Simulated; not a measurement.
# Te2Mo: a line through an energy map

Aim: follow the energy of Te2Mo (P6_3/mmc, No. 194; 6 atoms in the cell) along one coordinate, amplitude of mode 11 (170 cm⁻¹), with the other held at amplitude of mode 4 (31 cm⁻¹) = −0.452 Å.

Method: DFT PBE+D3(BJ), scalar-relativistic, plane waves, PAW.

2 further runs of the same task are left out: 2 set aside as unsound or not needed. Runs told in other sessions of the task aren't counted.

### 1 Starting point

The structure is hexagonal, space group P6_3/mmc (No. 194). The conventional cell has a = 3.496 Å, b = 3.496 Å, c = 13.703 Å, α = 90.00°, β = 90.00°, γ = 120.00°. Te (site symmetry 3m) has 3 Mo at 2.72 Å in its first shell of neighbours. Around Mo (site symmetry -6m2) lie 6 Te at 2.72 Å.

Structure file:

```cif
data_structure
_symmetry_space_group_name_H-M 'P 1'
_symmetry_Int_Tables_number 1
_cell_length_a 3.4965
_cell_length_b 3.4965
_cell_length_c 13.7032
_cell_angle_alpha 90.000
_cell_angle_beta 90.000
_cell_angle_gamma 120.000
_cell_volume 145.08
loop_
_atom_site_label
_atom_site_type_symbol
_atom_site_fract_x
_atom_site_fract_y
_atom_site_fract_z
_atom_site_occupancy
Te1 Te 0.33333 0.66667 0.61737 1
Te2 Te 0.66667 0.33333 0.11737 1
Te3 Te 0.33333 0.66667 0.88263 1
Te4 Te 0.66667 0.33333 0.38263 1
Mo1 Mo 0.33333 0.66667 0.25000 1
Mo2 Mo 0.66667 0.33333 0.75000 1
```

It is the result of an earlier relaxation at this level (volume 24.18 Å³/atom; gap on the mesh: 0.68 eV).

### 2 Plan of the line

The energy is mapped over two normal modes frozen in (zone-centre modes of the cell shown).

The axes are (1) amplitude of mode 4 (31 cm⁻¹), largest displacement: 9 values from −0.603 Å; (2) amplitude of mode 11 (170 cm⁻¹), largest displacement: 9 values from −0.091 Å.

Nothing else is relaxed (the cell and all other modes fixed). Energies count from the relaxed high-symmetry cell. Points are written as (first, second).

The modes come from a phonon run on the reference cell, made beforehand.

Displacement patterns for an amplitude of 1 (Å):

| atom | x1 | y1 | z1 | x2 | y2 | z2 |
| --- | --- | --- | --- | --- | --- | --- |
| Te1 | 1.000 | 0.000 | 0.000 | 0.000 | 0.000 | 1.000 |
| Te2 | -1.000 | 0.000 | 0.000 | 0.000 | 0.000 | -1.000 |
| Te3 | 1.000 | 0.000 | 0.000 | 0.000 | 0.000 | -1.000 |
| Te4 | -1.000 | 0.000 | 0.000 | 0.000 | 0.000 | 1.000 |
| Mo5 | -0.989 | 0.000 | 0.000 | 0.000 | 0.000 | 0.000 |
| Mo6 | 0.989 | 0.000 | 0.000 | 0.000 | 0.000 | 0.000 |

### 3 Grid point (−0.452 Å, −0.091 Å)

Input file input.yaml:

```yaml
crystal:
  lattice:
    - [3.4964857439, 0.0, 0.0]
    - [-1.7482428719, 3.0280454782, 0.0]
    - [0.0, 0.0, 13.7031983276]
  atoms:
    - { symbol: Te, position: [0.2040034767, 0.6666666667, 0.6107280397] }
    - { symbol: Te, position: [0.7959965233, 0.3333333333, 0.1240096105] }
    - { symbol: Te, position: [0.2040034767, 0.6666666667, 0.8892719603] }
    - { symbol: Te, position: [0.7959965233, 0.3333333333, 0.3759903895] }
    - { symbol: Mo, position: [0.4612321653, 0.6666666667, 0.25] }
    - { symbol: Mo, position: [0.5387678347, 0.3333333333, 0.75] }
basis:
  ecutwfc: 420
kpoints:
  mp_grid: { grid: [9, 9, 2] }
hamiltonian:
  xc: pbe
  pseudopotentials: { kind: paw, paw: { folder: soft_1 } }
  dispersion: d3bj
scf:
  occupations: { method: gaussian, width: 0.05 }
output:
  forces: true
  stress: true
  eigenvalues: true
```

Launch:

```sh
$ dft run input.yaml --threads 2 --pin off --max-ram 4096MiB --backend cpu --events-out ev --progress --plain --runs-dir out
```

The program printed, shortened:

```text
Warning: RAYON_NUM_THREADS=2 ignored (pool sized by the plan → 2); use --threads N
[...]
Pseudopotentials: kind: paw
Pseudopotential: Te, paw, valence charge 16, recommended cutoff 420 eV (normal), <dir>
Pseudopotential: Mo, paw, valence charge 14, recommended cutoff 420 eV (normal), <dir>
Functional definition: PBE
[...]
Crystal: 6 atoms, lattice volume = 145.083 Å³
Basis set: ecut = 420 eV, 2835 PW (Γ), exchange–correlation on 48×48×192 points (8 copies of the dense FFT grid, shifted against one another)
Bands: 56, of which v1, the nominal top of the filled ones, is band 46 counted from 1 (45 counted from 0)
Symmetry: 2 space group operations
Space group: Pm (ITA 6), of the structure as read, at distance tolerance 5.3e-5 Å
k-points: 82 of 162 (time reversal used)
[...]
SCF iter   1: F=—  HF=-37838.063534 eV  |F-HF|=—  |Δ(HF+E_count)|=         —  Δρ=5.49e-2  dr2=6.29e0  ethr=3.10e-3  ⟨swp⟩=8.1  Hψ=18701  notcnv=0  defer=4
[...]
SCF iter   8: F=-37836.652101 eV  HF=-37836.652101 eV  |F-HF|=2.18e-8  |Δ(HF+E_count)|=   9.72e-7  Δρ=6.60e-6  dr2=7.21e-8  ethr=1.09e-10  ⟨swp⟩=12.3  Hψ=21165  notcnv=0
[...]
SCF converged after 8 iterations
Free energy (F): -37836.652101 eV
[...]
E sigma→0 (E₀):  -37836.652101 eV
Fermi energy:    13.497544 eV
[...]
--- Forces (eV/Å), atoms counted from 1 ---
  atom   1  Te     0.14136485     0.11245498     1.30220939
  atom   2  Te    -0.16707486    -0.11206952    -1.17326163
  atom   3  Te     0.14136485     0.11245498    -1.30220939
  atom   4  Te    -0.16707486    -0.11206952     1.17326163
  atom   5  Mo    -0.05223735    -0.05805345     0.00000000
  atom   6  Mo     0.10365554     0.05728298     0.00000000
[...]
--- Stress (GPa, compression-positive) ---
        0.566386       0.342967       0.000000
        0.342967       1.173430       0.000000
        0.000000       0.000000       2.534639
  P = ⅓ Tr σ = 1.4248 GPa (14.248 kbar)
--- Band table (eV; the first three rows and the last of 82) ---
[...]
```

It took 26 s on 2 threads of Arm Neoverse V2, shared host; peak memory 0.7 GiB.

Energy on the map's scale: 0.439 eV.

### 4 Grid point (−0.452 Å, −0.068 Å)

Input file input.yaml:

```yaml
crystal:
  lattice:
    - [3.4964857439, 0.0, 0.0]
    - [-1.7482428719, 3.0280454782, 0.0]
    - [0.0, 0.0, 13.7031983276]
  atoms:
    - { symbol: Te, position: [0.2040034767, 0.6666666667, 0.6123918848] }
    - { symbol: Te, position: [0.7959965233, 0.3333333333, 0.1223457654] }
    - { symbol: Te, position: [0.2040034767, 0.6666666667, 0.8876081152] }
    - { symbol: Te, position: [0.7959965233, 0.3333333333, 0.3776542346] }
    - { symbol: Mo, position: [0.4612321653, 0.6666666667, 0.25] }
    - { symbol: Mo, position: [0.5387678347, 0.3333333333, 0.75] }
basis:
  ecutwfc: 420
kpoints:
  mp_grid: { grid: [9, 9, 2] }
hamiltonian:
  xc: pbe
  pseudopotentials: { kind: paw, paw: { folder: soft_1 } }
  dispersion: d3bj
scf:
  occupations: { method: gaussian, width: 0.05 }
output:
  forces: true
  stress: true
  eigenvalues: true
```

Launch:

```sh
$ dft run input.yaml --threads 2 --pin off --max-ram 4096MiB --backend cpu --events-out ev --progress --plain --runs-dir out
```

The program printed, shortened:

```text
Warning: RAYON_NUM_THREADS=2 ignored (pool sized by the plan → 2); use --threads N
[...]
[... 4 set-up lines as earlier in the session ...]
[...]
Crystal: 6 atoms, lattice volume = 145.083 Å³
Basis set: ecut = 420 eV, 2835 PW (Γ), exchange–correlation on 48×48×192 points (8 copies of the dense FFT grid, shifted against one another)
Bands: 56, of which v1, the nominal top of the filled ones, is band 46 counted from 1 (45 counted from 0)
[... 2 set-up lines as earlier in the session ...]
k-points: 82 of 162 (time reversal used)
[...]
SCF iter   1: F=—  HF=-37838.163320 eV  |F-HF|=—  |Δ(HF+E_count)|=         —  Δρ=5.48e-2  dr2=6.25e0  ethr=3.10e-3  ⟨swp⟩=8.0  Hψ=18645  notcnv=0  defer=3
[...]
SCF iter   8: F=-37836.750688 eV  HF=-37836.750688 eV  |F-HF|=3.25e-8  |Δ(HF+E_count)|=   9.25e-7  Δρ=6.29e-6  dr2=6.34e-8  ethr=1.09e-10  ⟨swp⟩=12.3  Hψ=20900  notcnv=0
[...]
SCF converged after 8 iterations
Free energy (F): -37836.750688 eV
[...]
E sigma→0 (E₀):  -37836.750688 eV
Fermi energy:    13.492588 eV
[...]
--- Forces (eV/Å), atoms counted from 1 ---
  atom   1  Te     0.14481645     0.11284893     1.05826789
  atom   2  Te    -0.16405489    -0.11253512    -0.79124793
  atom   3  Te     0.14481645     0.11284893    -1.05826789
  atom   4  Te    -0.16405489    -0.11253512     0.79124793
  atom   5  Mo    -0.05914220    -0.05815056     0.00000000
  atom   6  Mo     0.09761742     0.05752300     0.00000000
[...]
--- Stress (GPa, compression-positive) ---
        0.346066       0.342081       0.000000
        0.342081       0.954943       0.000000
        0.000000       0.000000       2.223495
  P = ⅓ Tr σ = 1.1748 GPa (11.748 kbar)
--- Band table (eV; the first three rows and the last of 82) ---
[...]
```

Wall time 26 s (2 threads of Arm Neoverse V2, shared host); peak memory 0.7 GiB.

Energy on the map's scale: 0.340 eV.

### 5 Grid point (−0.452 Å, −0.045 Å)

Input file input.yaml:

```yaml
crystal:
  lattice:
    - [3.4964857439, 0.0, 0.0]
    - [-1.7482428719, 3.0280454782, 0.0]
    - [0.0, 0.0, 13.7031983276]
  atoms:
    - { symbol: Te, position: [0.2040034767, 0.6666666667, 0.6140484324] }
    - { symbol: Te, position: [0.7959965233, 0.3333333333, 0.1206892178] }
    - { symbol: Te, position: [0.2040034767, 0.6666666667, 0.8859515676] }
    - { symbol: Te, position: [0.7959965233, 0.3333333333, 0.3793107822] }
    - { symbol: Mo, position: [0.4612321653, 0.6666666667, 0.25] }
    - { symbol: Mo, position: [0.5387678347, 0.3333333333, 0.75] }
basis:
  ecutwfc: 420
kpoints:
  mp_grid: { grid: [9, 9, 2] }
hamiltonian:
  xc: pbe
  pseudopotentials: { kind: paw, paw: { folder: soft_1 } }
  dispersion: d3bj
scf:
  occupations: { method: gaussian, width: 0.05 }
output:
  forces: true
  stress: true
  eigenvalues: true
```

Launch:

```sh
$ dft run input.yaml --threads 2 --pin off --max-ram 4096MiB --backend cpu --events-out ev --progress --plain --runs-dir out
```

The program printed, shortened:

```text
Warning: RAYON_NUM_THREADS=2 ignored (pool sized by the plan → 2); use --threads N
[...]
[... 4 set-up lines as earlier in the session ...]
[...]
Crystal: 6 atoms, lattice volume = 145.083 Å³
Basis set: ecut = 420 eV, 2835 PW (Γ), exchange–correlation on 48×48×192 points (8 copies of the dense FFT grid, shifted against one another)
Bands: 56, of which v1, the nominal top of the filled ones, is band 46 counted from 1 (45 counted from 0)
[... 2 set-up lines as earlier in the session ...]
k-points: 82 of 162 (time reversal used)
[...]
SCF iter   1: F=—  HF=-37838.234179 eV  |F-HF|=—  |Δ(HF+E_count)|=         —  Δρ=5.48e-2  dr2=6.22e0  ethr=3.10e-3  ⟨swp⟩=8.1  Hψ=18715  notcnv=0  defer=3
[...]
SCF iter   8: F=-37836.820605 eV  HF=-37836.820605 eV  |F-HF|=3.54e-8  |Δ(HF+E_count)|=   8.86e-7  Δρ=6.17e-6  dr2=6.07e-8  ethr=1.09e-10  ⟨swp⟩=12.3  Hψ=21046  notcnv=0
[...]
SCF converged after 8 iterations
Free energy (F): -37836.820605 eV
[...]
E sigma→0 (E₀):  -37836.820605 eV
Fermi energy:    13.489026 eV
[...]
--- Forces (eV/Å), atoms counted from 1 ---
  atom   1  Te     0.14817730     0.11310732     0.79805343
  atom   2  Te    -0.16099853    -0.11288640    -0.43316270
  atom   3  Te     0.14817730     0.11310732    -0.79805343
  atom   4  Te    -0.16099853    -0.11288640     0.43316270
  atom   5  Mo    -0.06586720    -0.05817881     0.00000000
  atom   6  Mo     0.09150816     0.05773642     0.00000000
[...]
--- Stress (GPa, compression-positive) ---
        0.189576       0.341446       0.000000
        0.341446       0.799740       0.000000
        0.000000       0.000000       2.002472
  P = ⅓ Tr σ = 0.9973 GPa (9.973 kbar)
--- Band table (eV; the first three rows and the last of 82) ---
[...]
```

It took 26 s on 2 threads of Arm Neoverse V2, shared host; peak memory 0.69 GiB.

That is 0.271 eV from the zero.

### 6 Point (−0.452 Å, −0.023 Å)

Input file input.yaml:

```yaml
crystal:
  lattice:
    - [3.4964857439, 0.0, 0.0]
    - [-1.7482428719, 3.0280454782, 0.0]
    - [0.0, 0.0, 13.7031983276]
  atoms:
    - { symbol: Te, position: [0.2040034767, 0.6666666667, 0.6157122775] }
    - { symbol: Te, position: [0.7959965233, 0.3333333333, 0.1190253727] }
    - { symbol: Te, position: [0.2040034767, 0.6666666667, 0.8842877225] }
    - { symbol: Te, position: [0.7959965233, 0.3333333333, 0.3809746273] }
    - { symbol: Mo, position: [0.4612321653, 0.6666666667, 0.25] }
    - { symbol: Mo, position: [0.5387678347, 0.3333333333, 0.75] }
basis:
  ecutwfc: 420
kpoints:
  mp_grid: { grid: [9, 9, 2] }
hamiltonian:
  xc: pbe
  pseudopotentials: { kind: paw, paw: { folder: soft_1 } }
  dispersion: d3bj
scf:
  occupations: { method: gaussian, width: 0.05 }
output:
  forces: true
  stress: true
  eigenvalues: true
```

Launch:

```sh
$ dft run input.yaml --threads 2 --pin off --max-ram 4096MiB --backend cpu --events-out ev --progress --plain --runs-dir out
```

The program printed, shortened:

```text
Warning: RAYON_NUM_THREADS=2 ignored (pool sized by the plan → 2); use --threads N
[...]
[... 4 set-up lines as earlier in the session ...]
[...]
Crystal: 6 atoms, lattice volume = 145.083 Å³
Basis set: ecut = 420 eV, 2835 PW (Γ), exchange–correlation on 48×48×192 points (8 copies of the dense FFT grid, shifted against one another)
Bands: 56, of which v1, the nominal top of the filled ones, is band 46 counted from 1 (45 counted from 0)
[... 2 set-up lines as earlier in the session ...]
k-points: 82 of 162 (time reversal used)
[...]
SCF iter   1: F=—  HF=-37838.276819 eV  |F-HF|=—  |Δ(HF+E_count)|=         —  Δρ=5.48e-2  dr2=6.21e0  ethr=3.10e-3  ⟨swp⟩=8.0  Hψ=18601  notcnv=0  defer=3
[...]
SCF iter   8: F=-37836.862654 eV  HF=-37836.862654 eV  |F-HF|=4.01e-8  |Δ(HF+E_count)|=   8.63e-7  Δρ=5.95e-6  dr2=5.64e-8  ethr=1.09e-10  ⟨swp⟩=12.3  Hψ=20627  notcnv=0
[...]
SCF converged after 8 iterations
Free energy (F): -37836.862654 eV
[...]
E sigma→0 (E₀):  -37836.862654 eV
Fermi energy:    13.486866 eV
[...]
--- Forces (eV/Å), atoms counted from 1 ---
  atom   1  Te     0.15148346     0.11323784     0.51859181
  atom   2  Te    -0.15787547    -0.11312362    -0.09485277
  atom   3  Te     0.15148346     0.11323784    -0.51859181
  atom   4  Te    -0.15787547    -0.11312362     0.09485277
  atom   5  Mo    -0.07248123    -0.05814465     0.00000000
  atom   6  Mo     0.08526508     0.05791696     0.00000000
[...]
--- Stress (GPa, compression-positive) ---
        0.095352       0.341062       0.000000
        0.341062       0.706286       0.000000
        0.000000       0.000000       1.869384
  P = ⅓ Tr σ = 0.8903 GPa (8.903 kbar)
--- Band table (eV; the first three rows and the last of 82) ---
[...]
```

It took 25 s on 2 threads of Arm Neoverse V2, shared host; peak memory 0.7 GiB.

That is 0.228 eV from the zero.

### 7 The run at (−0.452 Å, 0.000 Å)

Input file input.yaml:

```yaml
crystal:
  lattice:
    - [3.4964857439, 0.0, 0.0]
    - [-1.7482428719, 3.0280454782, 0.0]
    - [0.0, 0.0, 13.7031983276]
  atoms:
    - { symbol: Te, position: [0.2040034767, 0.6666666667, 0.6173688251] }
    - { symbol: Te, position: [0.7959965233, 0.3333333333, 0.1173688251] }
    - { symbol: Te, position: [0.2040034767, 0.6666666667, 0.8826311749] }
    - { symbol: Te, position: [0.7959965233, 0.3333333333, 0.3826311749] }
    - { symbol: Mo, position: [0.4612321653, 0.6666666667, 0.25] }
    - { symbol: Mo, position: [0.5387678347, 0.3333333333, 0.75] }
basis:
  ecutwfc: 420
kpoints:
  mp_grid: { grid: [9, 9, 2] }
hamiltonian:
  xc: pbe
  pseudopotentials: { kind: paw, paw: { folder: soft_1 } }
  dispersion: d3bj
scf:
  occupations: { method: gaussian, width: 0.05 }
output:
  forces: true
  stress: true
  eigenvalues: true
```

Launch:

```sh
$ dft run input.yaml --threads 2 --pin off --max-ram 4096MiB --backend cpu --events-out ev --progress --plain --runs-dir out
```

The program printed, shortened:

```text
Warning: RAYON_NUM_THREADS=2 ignored (pool sized by the plan → 2); use --threads N
[...]
[... 4 set-up lines as earlier in the session ...]
[...]
Crystal: 6 atoms, lattice volume = 145.083 Å³
Basis set: ecut = 420 eV, 2835 PW (Γ), exchange–correlation on 48×48×192 points (8 copies of the dense FFT grid, shifted against one another)
Bands: 56, of which v1, the nominal top of the filled ones, is band 46 counted from 1 (45 counted from 0)
Symmetry: 4 space group operations
Space group: P21/m (ITA 11), of the structure as read, at distance tolerance 5.3e-5 Å
k-points: 82 of 162
[...]
SCF iter   1: F=—  HF=-37838.290971 eV  |F-HF|=—  |Δ(HF+E_count)|=         —  Δρ=5.48e-2  dr2=6.20e0  ethr=3.10e-3  ⟨swp⟩=8.1  Hψ=18631  notcnv=0  defer=3
[...]
SCF iter   8: F=-37836.876576 eV  HF=-37836.876576 eV  |F-HF|=4.10e-8  |Δ(HF+E_count)|=   8.57e-7  Δρ=5.94e-6  dr2=5.61e-8  ethr=1.09e-10  ⟨swp⟩=12.3  Hψ=20829  notcnv=0
[...]
SCF converged after 8 iterations
Free energy (F): -37836.876576 eV
[...]
E sigma→0 (E₀):  -37836.876576 eV
Fermi energy:    13.486148 eV
[...]
--- Forces (eV/Å), atoms counted from 1 ---
  atom   1  Te     0.15470955     0.11324143     0.22160949
  atom   2  Te    -0.15470955    -0.11324143     0.22160949
  atom   3  Te     0.15470955     0.11324143    -0.22160949
  atom   4  Te    -0.15470955    -0.11324143    -0.22160949
  atom   5  Mo    -0.07893449    -0.05805502     0.00000000
  atom   6  Mo     0.07893449     0.05805502     0.00000000
[...]
--- Stress (GPa, compression-positive) ---
        0.064137       0.340934       0.000000
        0.340934       0.675324       0.000000
        0.000000       0.000000       1.825298
  P = ⅓ Tr σ = 0.8549 GPa (8.549 kbar)
--- Band table (eV; the first three rows and the last of 82) ---
[...]
```

Wall time 15 s (2 threads of Arm Neoverse V2, shared host); peak memory 0.71 GiB.

On the map this point reads 0.215 eV.

### 8 What came out

```
amplitude of mode 11 (170 cm⁻¹), largest displacement (Å)  step  energy (eV)  slope (eV per Å)  pressure (GPa)  band gap on the k-mesh (eV)  largest force on an atom (eV/Å)
                                                   −0.091     3        0.439              −5.0            1.43                        0.492                             1.31
                                                   −0.068     4        0.340              −3.7            1.18                        0.505                             1.07
                                                   −0.045     5        0.271              −2.5            1.00                        0.514                             0.82
                                                   −0.023     6        0.228              −1.2            0.89                        0.520                             0.55
                                                    0.000     7        0.215               0.0            0.85                        0.521                             0.29
                                                    0.023     –        0.228               1.2            0.89                        0.520                             0.55
                                                    0.045     –        0.271               2.5            1.00                        0.514                             0.82
                                                    0.068     –        0.340               3.7            1.18                        0.505                             1.07
                                                    0.091     –        0.439               5.0            1.43                        0.492                             1.31
```

Energies count from the relaxed high-symmetry cell. Rows without a step come from runs not printed here or follow by symmetry. Slopes come from the forces (and the stress, where the cell changes), not from differences of energies.

The lowest point computed on the line is at 0.000 Å, 0.215 eV from the zero. Energies and slopes round the minimum, fitted together, put the minimum at 0.0000 Å, with a curvature of about 54 eV per Å². The highest point computed, at −0.091 Å, lies 0.224 eV above the lowest. This is one cut through a surface in two coordinates; the map's lowest point lies off it. With the other coordinates free, the energies away from the reference would be the same or lower. Spin-orbit coupling is left out, which matters for the bands of Te.

The gaps are Kohn-Sham values of a semilocal functional, not quasiparticle or optical gaps. Such gaps usually fall short of the measured ones; spin-orbit coupling, left out here, narrows gaps with Te, so the two errors partly cancel.
